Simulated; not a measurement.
**Ir3Rh2: a closer look at a trial structure**

Aim: for this structure of Ir3Rh2, see whether it has a gap, which orbitals make up the states near it and how charge is shared, tighten the relaxation, compute its phonons and get its elastic tensor.

Method: DFT PBE, scalar-relativistic, plane waves, PAW.

2 further runs of the same task are left out: 1 that didn't finish, 1 set aside as unsound or not needed. Runs told in other sessions of the task aren't counted.

## Step 1: The starting structure

The structure is tetragonal, space group I4/mmm (No. 139). The conventional cell has a = 2.726 Å, b = 2.726 Å, c = 19.265 Å, α = 90.00°, β = 90.00°, γ = 90.00°. Around Ir (site symmetry 4mm) lie 4 Rh at 2.72 Å and 8 Ir at 2.73 Å. Around Ir (site symmetry 4/mmm) lie 12 Ir at 2.73 Å. Rh (site symmetry 4mm) has 4 Ir at 2.72 Å and 8 Rh at 2.73 to 2.74 Å in its first shell of neighbours.

Coordinates:

```
Ir Rh
1.0
    -1.36307    1.36307    9.63259
     1.36307   -1.36307    9.63259
     1.36307    1.36307   -9.63259
Ir Rh
3 2
Direct
  0.89974 0.89974 0.00000
  0.10026 0.10026 0.00000
  0.50000 0.50000 0.00000
  0.30040 0.30040 0.00000
  0.69960 0.69960 0.00000
```

The cell was relaxed beforehand at this level, from a generated guess; it is a trial structure. At a tolerance of 0.05 Å it has space group I4/mmm (No. 139); it has 14.32 Å³/atom, an uncorrected energy of -0.01 eV/atom over the elements.

## Step 2: Bands, states and charges

File input.yaml:

```yaml
crystal:
  lattice:
    - [-1.3630662338, 1.3630662338, 9.6325911782]
    - [1.3630662338, -1.3630662338, 9.6325911782]
    - [1.3630662338, 1.3630662338, -9.6325911782]
  atoms:
    - { symbol: Ir, position: [0.8997415379, 0.8997415379, 0.0] }
    - { symbol: Ir, position: [0.1002584621, 0.1002584621, 0.0] }
    - { symbol: Ir, position: [0.5, 0.5, 0.0] }
    - { symbol: Rh, position: [0.3004048846, 0.3004048846, 0.0] }
    - { symbol: Rh, position: [0.6995951154, 0.6995951154, 0.0] }
basis:
  ecutwfc: 420
kpoints:
  mp_grid: { grid: [20, 20, 20] }
  band_path:
    path:
      - [[0.0, 0.0, 0.0], [0.0, 0.0, 0.5], [0.25, 0.25, 0.25], [0.0, 0.5, 0.0], [0.0, 0.0, 0.0], [0.5, 0.5, -0.5], [0.25500596, 0.74499404, -0.25500596]]
      - [[-0.25500596, 0.25500596, 0.25500596], [0.0, 0.0, 0.0]]
      - [[0.0, 0.0, 0.5], [-0.01001193, 0.01001193, 0.5]]
      - [[0.5, 0.5, -0.01001193], [0.5, 0.5, -0.5]]
    npoints: 14
hamiltonian:
  xc: pbe
scf:
  occupations: { method: gaussian, width: 0.1 }
  n_extra_bands: 12
output:
  forces: true
  stress: true
  eigenvalues: true
  populations: true
  dos: { projected: true, de: 0.02, nscf_kmesh: { grid: [24, 24, 24] } }
  bader: true
  write_density: true
  write_potential: true
  elf: true
  volumetric_format: npy
```

Command:

```bash
dft run input.yaml --threads 4 --pin off --max-ram 8192MiB --backend cpu --events-out ev --progress --plain --runs-dir out
```

The log of the run:

```text
Warning: RAYON_NUM_THREADS=4 ignored (pool sized by the plan → 4); use --threads N
basis.fft_grid_basis auto: the FFT boxes are laid along the combinations [[1, -1, 0], [0, 1, 0], [1, 0, 1]] of the cell's own vectors, 3.855, 9.824 and 2.726 Å long. The dense box has 27×72×20 points. Along the cell's own vectors, as sized, it would have 72×72×72, 9.60 times as many. Of the 16 symmetry operations that the crystal satisfies within crystal.symmetry.tolerance (time reversal apart; of a slab, those that keep its plane) the dense box along the cell's own vectors carries 16, and the one as laid loses 14 of those. basis.fft_grid_basis: typed keeps the cell's own vectors: state it where this run's energies or levels are differenced outside the engine with another run's, or held beside a run that keeps those vectors. Those combinations have planes normal to reciprocal vector 3, as the cell's own vectors have. Each planar average written beside output.write_density, output.write_potential has a row for each plane of the box: 20. The volumetric files lie along those combinations, not along the cell's own vectors: a cube or XSF file states them, and fields.json those of NumPy files.
scf.n_extra_bands = 12 over 43 filled bands (N_el = 85.0): the run solves 55 bands
Engine: dft, x86_64-unknown-linux-gnu
Pseudopotentials: kind: paw
Pseudopotential: Ir, paw, valence charge 17, recommended cutoff 420 eV (normal), Ir.paw
Pseudopotential: Rh, paw, valence charge 17, recommended cutoff 420 eV (normal), Rh.paw
Functional definition: PBE
  parameter kappa = 0.804
  parameter beta = 0.06672455060314922
  exchange = pbe_x(kappa = kappa, mu = beta*pi^2/3)
  correlation = pbe_c(beta = beta)
Crystal: 5 atoms, lattice volume = 71.587 Å³
Basis set: ecut = 420 eV, 1437 PW (Γ), FFT grids on a1−a2, a2, a1+a3, exchange–correlation on 54×144×40 points (8 copies of the dense FFT grid, shifted against one another)
Bands: 55, of which v1, the nominal top of the filled ones, is band 43 counted from 1 (42 counted from 0)
Symmetry: 16 space group operations
Space group: I4/mmm (ITA 139), of the structure as read, at distance tolerance 4.2e-5 Å
k-points: 641 of 8000
Non-local potential: Ir, projectors of the file, l = 0: 3, l = 1: 2, l = 2: 2, l = 3: 1
Non-local potential: Rh, projectors of the file, l = 0: 3, l = 1: 2, l = 2: 2, l = 3: 1
PAW form: soft (Blöchl's): semilocal exchange-correlation on the pseudo side does not see the compensation charge
PAW one-centre angular grid: Ir, 590 points (default); XC on 64 Gauss nodes
PAW one-centre angular grid: Rh, 590 points (default); XC on 64 Gauss nodes
Initial density: superposition of atomic densities (neutral atoms: chi_scale 0, normalization atom), corrected by the library's trained network
Initial wavefunctions: pseudopotential atomic-orbital guess
Functional: x = pbe(κ = 0.804, μ = 0.2195149727645171), c = pbe(β = 0.06672455060314922)
SCF iter   1: F=—  HF=-48611.766032 eV  |F-HF|=—  |Δ(HF+E_count)|=         —  Δρ=4.21e-3  dr2=1.72e-2  ethr=1.77e-3  ⟨swp⟩=6.1  Hψ=120224  notcnv=0  defer=611
preconditioner: auto → Kerker (q_TF=auto, 2.808 Å⁻¹)  [metal: Δε(μ)=0.001 eV  Ē_g=9.136 eV  σ=0.100 eV  W_gap=0.01  n_scr=24 (ndim 8)  ℏωp=29.4 eV  f_vac=0.000  D(μ)=5.49/eV (n_scr^D=62)]
SCF iter   2: F=—  HF=-48611.771021 eV  |F-HF|=—  |Δ(HF+E_count)|=   4.99e-3  Δρ=2.33e-3  dr2=5.75e-3  ethr=2.03e-5  ⟨swp⟩=1.9  Hψ=51001  notcnv=0  defer=739
SCF iter   3: F=—  HF=-48611.771981 eV  |F-HF|=—  |Δ(HF+E_count)|=   9.61e-4  Δρ=2.91e-4  dr2=3.00e-4  ethr=6.76e-6  ⟨swp⟩=1.0  Hψ=31973  notcnv=0  defer=739
SCF iter   4: F=—  HF=-48611.771964 eV  |F-HF|=—  |Δ(HF+E_count)|=   1.77e-5  Δρ=1.51e-4  dr2=3.98e-5  ethr=3.52e-7  ⟨swp⟩=1.0  Hψ=31988  notcnv=0  defer=739
SCF iter   5: F=—  HF=-48611.771969 eV  |F-HF|=—  |Δ(HF+E_count)|=   5.34e-6  Δρ=2.65e-5  dr2=1.05e-6  ethr=4.69e-8  ⟨swp⟩=2.3  Hψ=45420  notcnv=0  defer=739
SCF iter   6: F=-48611.771969 eV  HF=-48611.771969 eV  |F-HF|=7.29e-8  |Δ(HF+E_count)|=   2.93e-8  Δρ=6.10e-6  dr2=8.87e-8  ethr=1.18e-10  ⟨swp⟩=13.1  Hψ=219154  notcnv=0
SCF 1 converged in 6 iterations: F = -48611.771969 eV  dr2 = 8.87e-8
NSCF: frozen V_eff on 130 k-points
NSCF: frozen V_eff on 1063 k-points
SCF converged after 6 iterations
Free energy (F): -48611.771969 eV
Harris-Foulkes:  -48611.771969 eV  (|F-HF|=7.29e-8)
Internal energy: -48611.744794 eV  (E = F + TS)
E sigma→0 (E₀):  -48611.758382 eV
Entropy (-TS):   -0.027175 eV (-5.435 meV/atom)
Fermi energy:    23.725628 eV
--- Per-component energies (eV) ---
  E_band       = -468.986432
  E_kinetic    = 3012.524696
  E_local      = -6456.734197  (includes V_loc(G=0)·N_el)
  E_nonlocal   = 926.506173
  E_hartree    = 2371.215531
  E_xc         = -1247.026022
  E_vxc        = -1456.532761  (∫ρ·V_xc dr)
  E_paw        = -34843.596303  (= ΣΔE_a)
  E_vpaw       = -1237.176208  (= ΣTr[D̂ρ^β])
  E_aug_tail   = 0.001888  (compensation charges beyond the density's cutoff)
  E_ewald      = -12374.636559
  E_smearing   = -0.027175  (= −TS)
  E_closure    = 0.000000  (closes the sum)
  Σ components = -48611.771969   (vs F -48611.771969, Δ=0.00e0)
--- Forces (eV/Å), atoms counted from 1 ---
  atom   1  Ir    -0.00000000    -0.00000000     0.00165674
  atom   2  Ir     0.00000000    -0.00000000    -0.00165674
  atom   3  Ir    -0.00000000    -0.00000000     0.00000000
  atom   4  Rh     0.00000000     0.00000000    -0.00085610
  atom   5  Rh     0.00000000     0.00000000     0.00085610
  max |Σ_I F_I| component: 1.25e-18 eV/Å
--- Stress (GPa, compression-positive) ---
        0.019593       0.000000       0.000000
        0.000000       0.019593       0.000000
        0.000000       0.000000       0.014784
  P = ⅓ Tr σ = 0.0180 GPa (0.180 kbar)
--- Band table (eV; the first three rows and the last of 641) ---
  k-point 0: bands = ["-69.0707", "-68.9295", "-68.9236", "-55.0911", "-55.0314", "-26.1480", "-25.8216", "-25.7879", "-25.7879", "-25.6282", "-25.6051", "-25.6051", "-25.5523", "-25.5523", "-23.0962", "-22.8144", "-22.8144", "-22.8062", "-22.7030", "-22.7030", "13.5132", "15.5421", "16.1931", "16.9581", "17.1153", "17.6475", "17.6668", "19.0021", "19.1817", "20.2644", "20.2644", "20.4395", "21.3571", "21.4142", "21.4771", "21.4771", "21.5414", "21.5414", "22.6721", "22.6805", "23.2009", "23.2468", "24.0607", "24.0681", "24.0681", "24.1539", "24.3338", "24.4343", "24.4579", "24.4579", "36.6673", "36.6673", "37.2669", "37.3430", "37.5637"]
  k-point 1: bands = ["-69.0694", "-68.9285", "-68.9229", "-55.0888", "-55.0306", "-26.1429", "-25.8514", "-25.7979", "-25.7620", "-25.6530", "-25.6140", "-25.5910", "-25.5654", "-25.5601", "-23.0931", "-22.8405", "-22.8227", "-22.7863", "-22.7123", "-22.7096", "13.6542", "15.6570", "16.3125", "17.0504", "17.2086", "17.7373", "17.7476", "19.0409", "19.2123", "20.1716", "20.3262", "20.5025", "20.9916", "21.0873", "21.4761", "21.5365", "21.8181", "21.8563", "22.5630", "22.7124", "22.9579", "22.9902", "23.2711", "23.2920", "24.0380", "24.0675", "24.2857", "24.4553", "25.4599", "25.6182", "35.8465", "36.5860", "36.8391", "37.4220", "37.7183"]
  k-point 2: bands = ["-69.0657", "-68.9255", "-68.9207", "-55.0822", "-55.0282", "-26.1286", "-25.8943", "-25.8269", "-25.7311", "-25.6921", "-25.6399", "-25.6021", "-25.5826", "-25.5824", "-23.0847", "-22.8735", "-22.8466", "-22.7712", "-22.7389", "-22.7290", "14.0663", "15.9887", "16.6572", "17.3245", "17.4709", "17.9850", "17.9915", "19.1378", "19.2751", "19.9289", "20.4623", "20.6734", "20.6910", "20.8614", "21.4972", "21.5431", "21.7471", "21.8255", "21.9732", "21.9939", "22.2670", "22.8300", "23.4770", "23.5807", "23.8067", "23.8932", "24.0660", "24.4476", "26.6844", "26.9449", "34.8700", "36.0298", "36.3153", "36.9883", "37.8013"]
  k-point 640: bands = ["-69.0707", "-68.9295", "-68.9236", "-55.0910", "-55.0314", "-26.1481", "-25.8211", "-25.7879", "-25.7879", "-25.6286", "-25.6050", "-25.6050", "-25.5523", "-25.5523", "-23.0960", "-22.8144", "-22.8144", "-22.8063", "-22.7030", "-22.7030", "13.6269", "15.0862", "16.2549", "16.9161", "17.4153", "17.8482", "17.8997", "18.4238", "19.7577", "20.2490", "20.4126", "20.4126", "20.8042", "20.8042", "21.6294", "21.6784", "22.2599", "22.2995", "22.7326", "22.7326", "22.8196", "22.8225", "22.8929", "22.8929", "23.6509", "23.8954", "24.5197", "24.9996", "24.9996", "26.0920", "34.7769", "35.7726", "35.7726", "38.5369", "39.7363"]
--- Löwdin populations: 5 sites ---
  site symbol       q [e]
     0     Ir     16.7587
     1     Ir     16.7587
     2     Ir     16.7787
     3     Rh     16.9538
     4     Rh     16.9538
  spilling = 0.009368 (of n_electrons = 85.000000)
--- Bader charges: 5 sites ---
  site symbol  charge [e]  shift [e]
     0     Ir     -0.0415     0.0002
     1     Ir     -0.0415     0.0002
     2     Ir      0.0156     0.0000
     3     Rh      0.0337     0.0002
     4     Rh      0.0337     0.0002
  estimated error of the sums over rays = 3.8e-4 e
```

Wall time 3.7 min (4 threads of Intel Xeon at 2.50GHz (Skylake/Cascade Lake), shared host); peak memory 2.7 GiB.

Site by site:

| atom | Löwdin electrons | Bader charge (e) | Bader volume (Å³) |
| --- | --- | --- | --- |
| Ir1 | 16.76 | -0.04 | 14.8 |
| Ir2 | 16.76 | -0.04 | 14.8 |
| Ir3 | 16.78 | +0.02 | 14.3 |
| Rh4 | 16.95 | +0.03 | 13.9 |
| Rh5 | 16.95 | +0.03 | 13.9 |

The Löwdin counts miss 0.80 of the 85 electrons, which the atomic orbitals do not span, so they are no charges.

From bands.tsv, the levels nearest the Fermi level at the path's corners, in eV from the Fermi level:

| point | band 40 | band 41 | band 42 | band 43 | band 44 | band 45 | band 46 | band 47 |
| --- | --- | --- | --- | --- | --- | --- | --- | --- |
| Γ | -1.04 | -0.53 | -0.48 | 0.34 | 0.34 | 0.34 | 0.43 | 0.61 |
| X | 0.82 | 0.82 | 1.23 | 1.49 | 1.62 | 1.62 | 2.31 | 4.40 |
| P | 0.65 | 0.82 | 0.82 | 1.49 | 1.62 | 1.62 | 3.32 | 3.32 |
| N | -0.93 | -0.77 | -0.08 | 0.12 | 0.40 | 0.71 | 0.78 | 1.82 |
| Γ | -1.04 | -0.53 | -0.48 | 0.34 | 0.34 | 0.34 | 0.43 | 0.61 |
| M | -0.99 | -0.91 | -0.90 | -0.83 | -0.83 | -0.07 | 0.17 | 0.79 |
| S | -0.88 | -0.79 | -0.36 | -0.29 | 0.64 | 0.71 | 1.42 | 1.44 |
| S0 | -0.88 | -0.79 | -0.36 | -0.29 | 0.64 | 0.71 | 1.42 | 1.44 |
| Γ | -1.04 | -0.53 | -0.48 | 0.34 | 0.34 | 0.34 | 0.43 | 0.61 |
| X | 0.82 | 0.82 | 1.23 | 1.49 | 1.62 | 1.62 | 2.31 | 4.40 |
| R | 0.80 | 0.81 | 1.23 | 1.45 | 1.57 | 1.61 | 2.40 | 4.38 |
| G | 0.80 | 0.81 | 1.23 | 1.45 | 1.57 | 1.61 | 2.40 | 4.38 |
| M | -0.99 | -0.91 | -0.90 | -0.83 | -0.83 | -0.07 | 0.17 | 0.79 |

Counts of states by energy window (eV from the Fermi level), total and by projection:

```csv
from,to,total,Ir 6s,Ir 5d,Rh 5s,Rh 4d
-8,-7,1.77,0.70,0.83,0.11,0.09
-7,-6,4.11,0.58,2.84,0.22,0.42
-6,-5,6.00,0.16,3.36,0.46,1.93
-5,-4,5.98,0.12,3.22,0.14,2.39
-4,-3,7.93,0.24,4.27,0.20,3.03
-3,-2,6.87,0.18,3.04,0.17,3.27
-2,-1,6.33,0.13,3.13,0.11,2.78
-1,0,5.30,0.09,2.64,0.08,2.36
0,1,6.83,0.12,3.94,0.09,2.61
1,2,2.10,0.19,1.19,0.14,0.45
2,3,1.30,0.26,0.41,0.19,0.18
3,4,1.29,0.31,0.29,0.19,0.12
4,5,1.24,0.32,0.18,0.17,0.08
5,6,1.03,0.25,0.10,0.14,0.04
```

A further 41 or so states lie below the table's range.

Axes a, b and c in the maps are those of this run's conventional cell (a, b, c = 2.726, 2.726, 19.265 Å).

Density in a lattice plane of the grid's cell (edges 2.73 and 19.27 Å, at 0.000 of the third edge), which holds Ir and Rh.

Ten even steps from '0' (0.16 e/Å³) to '9' (14.68 e/Å³):
```
000000
640004
000000
000000
000000
950005
000000
000000
000000
640004
000000
000000
000000
950005
000000
000000
000000
640004
000000
000000
```
Columns run along the first of these edges and rows up along the second, over one cell in 6 and 20 even steps from the bottom left corner. Atoms in the plane (fractional): Ir at (0.00, 0.90), Ir at (0.00, 0.10), Ir at (0.00, 0.50), Rh at (0.00, 0.30), Rh at (0.00, 0.70).

ELF in the same plane.

Ten even steps from ' ' (0.14) to '@' (0.77):
```
--::::::::::
::%%------%%
--::::::::::
    ......  
--....::....
@@@@--::--@@
--....::....
  ..::--::..
--::::::::::
::%%------%%
--::::::::::
  ..::--::..
--....::....
@@@@--::--@@
--....::....
    ......  
--::::::::::
::%%------%%
--::::::::::
    ::--::  
```
Columns run along the first of these edges and rows up along the second, over one cell in 6 and 20 even steps from the bottom left corner. Atoms in the plane (fractional): Ir at (0.00, 0.90), Ir at (0.00, 0.10), Ir at (0.00, 0.50), Rh at (0.00, 0.30), Rh at (0.00, 0.70).

Both are smooth fields of the valence electrons: close to the nuclei they are not physical.

(Continued in part 2 of 4.)
